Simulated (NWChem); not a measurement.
# C2H5Br (bromoethane): B3LYP/cc-pVDZ

Wanted: energy and forces of C2H5Br (bromoethane). 

The results are computed with NWChem 7.3.0.

1 further run of the same task is left out (set aside as unsound or not needed).

**1. The molecule**

The species is C2H5Br (8 atoms), meant as a singlet with charge 0. SMILES: `CCBr`. The coordinates come from a PBE0-D4/def2-TZVP relaxation.

Bond lengths: C1–C2 1.506 Å, C2–Br3 1.950 Å, C1–H4 1.095 Å, C1–H5 1.091 Å, C1–H6 1.091 Å, C2–H7 1.088 Å, C2–H8 1.088 Å. Some angles: C1–C2–Br3 111.6°, C1–C2–H7 112.5°, C1–C2–H8 112.5°, Br3–C2–H7 105.3°, Br3–C2–H8 105.3°, C2–C1–H4 109.4°, C2–C1–H5 111.3°, C2–C1–H6 111.3°, H7–C2–H8 109.2°, H4–C1–H5 108.3°.

**2. Energy and forces at B3LYP/cc-pVDZ**

Input file geom.nw:

```
start geom
title "C2H5Br"
memory total 2200 mb

geometry units angstroms noautosym nocenter noautoz
  C       -0.429100       0.590100      -0.328800
  C        0.243000      -0.639200       0.222500
  Br       1.994500      -0.223400       0.972400
  H       -1.406200       0.316400      -0.739300
  H        0.162900       1.040400      -1.126700
  H       -0.582800       1.339300       0.449000
  H        0.428800      -1.390300      -0.542500
  H       -0.318900      -1.090600       1.037600
end

basis "ao basis" spherical bse
  * library cc-pVDZ
end

dft
  xc b3lyp
  grid lebedev 150 18
  convergence energy 1e-08
  maxiter 100
  mulliken
  noprint "final vectors analysis"
end

task dft gradient
```

Started as:

```console
$ nwchem geom.nw > geom.out
```

**Question.** What will come out? Wanted: total energy; dipole moment; largest force on an atom.

Answer, from the run:

Level: B3LYP/cc-pVDZ.

```
                quantity           value
            total energy  -2653.38401 Eh
           dipole moment          2.01 D
largest force on an atom      0.572 eV/Å
```

In words: The largest force is 0.57 eV/Å: the shape isn't a stationary point for this species at this level. Experiment gives 2.03 D for the dipole moment (NIST CCCBDB), so the computed value is 0.02 D (1.1 %) too low.

**Sources of the measured values.**

From NIST CCCBDB, for the gas: dipole moment 2.03 D.

The NWChem run behind this (8 atoms in its input) took 82 s (wall time) on one thread of AMD EPYC 9R14 (Zen 4). The host was shared, so the time is rough.
